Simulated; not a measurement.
# CHFInNO: inputs that go wrong

Aim: try 3 inputs for CHFInNO as typed, read how each ends, and find what has to change.

Program: an electronic-structure code, Gaussian basis. Level of theory: the settings change from run to run. These are calculated values, not measurements.

**1. The molecule**

The structure was relaxed beforehand with PBE0-D4 in a triple-zeta def2 set. In takes a core potential in def2 sets; no spin-orbit term is included.

SMILES `N#C[O][InH][F]`, 6 atoms, charge 0, spin multiplicity 1.

Atoms are counted from 1 here; the program's logs count them from 0.

Bond lengths: N1–C2 1.158 Å, C2–O3 1.269 Å, O3–In4 2.026 Å, In4–F5 1.919 Å, In4–H6 1.674 Å. Angles: N1–C2–O3 177.9°, C2–O3–In4 126.7°, O3–In4–F5 107.0°, O3–In4–H6 118.5°, F5–In4–H6 134.5°.

**2. Input 1**

in.yaml

```yaml
crystal:
  periodic: [false, false, false]
  atoms:
    - {symbol: N, position_ang: [0.862796, -2.346569, -1.070251]}
    - {symbol: C, position_ang: [0.415743, -1.611440, -0.294893]}
    - {symbol: O, position_ang: [-0.079410, -0.840645, 0.583696]}
    - {symbol: In, position_ang: [-0.378491, 1.156073, 0.411061]}
    - {symbol: F, position_ang: [0.230600, 1.665632, -1.335710]}
    - {symbol: H, position_ang: [0.912796, -2.046569, -1.070251]}
basis:
  gaussian: {orbitals: def2-TZVPD}
hamiltonian: {xc: {name: PBE0-DH}}
scf: {lower_state_search: full}
```

Started as:

```sh
dft run in.yaml --threads 2 --pin off --events-out ev --progress --plain --max-ram 4352MiB
```

The log of the run:

```text
Functional definition: PBE0-DH
  name "PBE0-DH"
  cite "Brémond & Adamo, J. Chem. Phys. 135, 024106 (2011) doi:10.1063/1.3604569"
  cite "Perdew, Burke & Ernzerhof, Phys. Rev. Lett. 77, 3865 (1996) doi:10.1103/PhysRevLett.77.3865"
  parameter a = 1/2
  parameter c = 1/8
  exchange = (1 - a)*pbe_x + a*exact_x
  correlation = (1 - c)*pbe_c + c*(mp2_os + mp2_ss)
1561 factors; integrals over basis functions are off by at most 5.8e-4 eV
mean field evaluation 1: about -12350.9963 eV, gradient 1.1e2 eV
mean field evaluation 2: about -12351.0237 eV, gradient 1.1e2 eV
mean field evaluation 4: about -12368.0041 eV, gradient 2.7e1 eV
mean field evaluation 8: about -12369.3466 eV, gradient 8.2e-1 eV
mean field evaluation 16: about -12369.3549 eV, gradient 5.0e-3 eV
mean field -12369.35485962 eV, -454.5654068414 hartree, gradient 8.8e-6 eV, S^2 0.000000; 0 other end points of the search recorded, 0 dependent functions left out
8 core orbitals not correlated: weight in the atoms' cores, before any rotation towards them, 1.000 or more for the frozen orbitals, at most 0.000 for the correlated occupied ones
reference -12369.35488924 eV, -454.5654079297 hartree; 18, 18 occupied and 193, 193 virtual orbitals, 1561 factors
second order -37.65601296 eV of doubles, -0.00000000 eV of singles
Total energy: -12374.06189086 eV, -454.7383870487 hartree
```

Wall time 11 s (2 threads of Arm Neoverse V1, shared host); peak memory 0.6 GiB.

**Diagnosis.** The run converged, but a converged run isn't a right one. One atom was put on top of another. The shortest distance is 0.30 Å (N1–H6), against 1.16 Å in the relaxed molecule. Its energy is no property of the relaxed molecule. To mend it, restore the atom's position.

**3. Input 2**

in.yaml

```yaml
crystal:
  periodic: [false, false, false]
  atoms:
    - {symbol: N, position_ang: [0.828284, -2.252706, -1.027441]}
    - {symbol: C, position_ang: [0.399113, -1.546982, -0.283097]}
    - {symbol: O, position_ang: [-0.076233, -0.807019, 0.560348]}
    - {symbol: In, position_ang: [-0.363351, 1.109830, 0.394619]}
    - {symbol: F, position_ang: [0.221376, 1.599007, -1.282281]}
    - {symbol: H, position_ang: [-1.009180, 1.897861, 1.637853]}
basis:
  gaussian: {orbitals: LANL2DZ, fitting: {mean_field: def2-universal-jkfit}}
hamiltonian: {xc: {name: wB97M-V}}
output: {forces: true}
```

Same command.

The log of the run:

```text
Error: <dir> can't be read: No such file or directory (os error 2)
```

Wall time 0.05 s (2 threads of Arm Neoverse V1, shared host).

**Diagnosis.** Nothing was computed: the input was turned down at the start. The line that matters: «<dir> can't be read: No such file or directory (os error 2)» The basis set isn't in the library under that name. Remedy: choose a basis that the program's library holds for every element. Its coordinates are also moved off the relaxed structure.

**4. Input 3**

in.yaml

```yaml
crystal:
  periodic: [false, false, false]
  atoms:
    - {symbol: N, position_ang: [0.862796, -2.346569, -1.070251]}
    - {symbol: C, position_ang: [0.415743, -1.611440, -0.294893]}
    - {symbol: O, position_ang: [-0.079410, -0.840645, 0.583696]}
    - {symbol: In, position_ang: [-0.378491, 1.156073, 0.411061]}
    - {symbol: F, position_ang: [0.230600, 1.665632, -1.335710]}
    - {symbol: H, position_ang: [-1.051229, 1.976939, 1.706096]}
basis:
  gaussian: {orbitals: def2-mTZVPP}
hamiltonian: {xc: {name: HF}}
correlation: {active_space: {window: {electrons: 3, orbitals: 2}}}
scf: {lower_state_search: off}
output: {forces: true}
```

The command is unchanged.

The log of the run:

```text
Functional definition: HF
  name "HF"
  cite "Fock, Z. Phys. 61, 126 (1930) doi:10.1007/BF01340294"
  parent pbe
  exchange = exact_x
  correlation = 0
these checks for a lower state are left out or cut short: stability, starts, cluster_reference, orbital_swaps, neighbouring_geometries, increment
1297 factors; integrals over basis functions are off by at most 5.6e-4 eV
mean field evaluation 1: about -12417.1781 eV, gradient 5.1e1 eV
mean field evaluation 2: about -12417.2387 eV, gradient 5.1e1 eV
mean field evaluation 4: about -12422.6775 eV, gradient 4.5e0 eV
mean field evaluation 8: about -12422.7682 eV, gradient 6.1e-1 eV
mean field evaluation 16: about -12422.7700 eV, gradient 1.4e-6 eV
mean field -12422.76995734 eV, -456.5283754765 hartree, gradient 1.4e-6 eV, S^2 0.000000; 0 other end points of the search recorded, 0 dependent functions left out
reference -12422.76995734 eV, -456.5283754765 hartree; 26, 26 occupied and 106, 106 virtual orbitals, 1297 factors
Error: 3 electrons in 2 orbitals form no window around the highest filled level of the reference
```

Wall time 1.6 s (2 threads of Arm Neoverse V1, shared host).

Diagnosis: It ended in an error. The active space doesn't fit the electrons. To mend it, choose a window whose electrons and orbitals fit the reference.

**5. Summary**

```tsv
input	level	ended	cause	time
1	PBE0-DH/def2-TZVPD	converged	one atom was put on top of another	11 s
2	wB97M-V/LANL2DZ	refused	the basis set isn't in the library under that name	0.05 s
3	HF/def2-mTZVPP	stopped by an error	the active space doesn't fit the electrons	1.6 s
```

1 converged, 1 refused, 1 stopped by an error. A refusal costs next to no computing time. The dangerous case is the input that converges on a wrong geometry, charge, spin, basis or grid: often only a look at the input shows it.
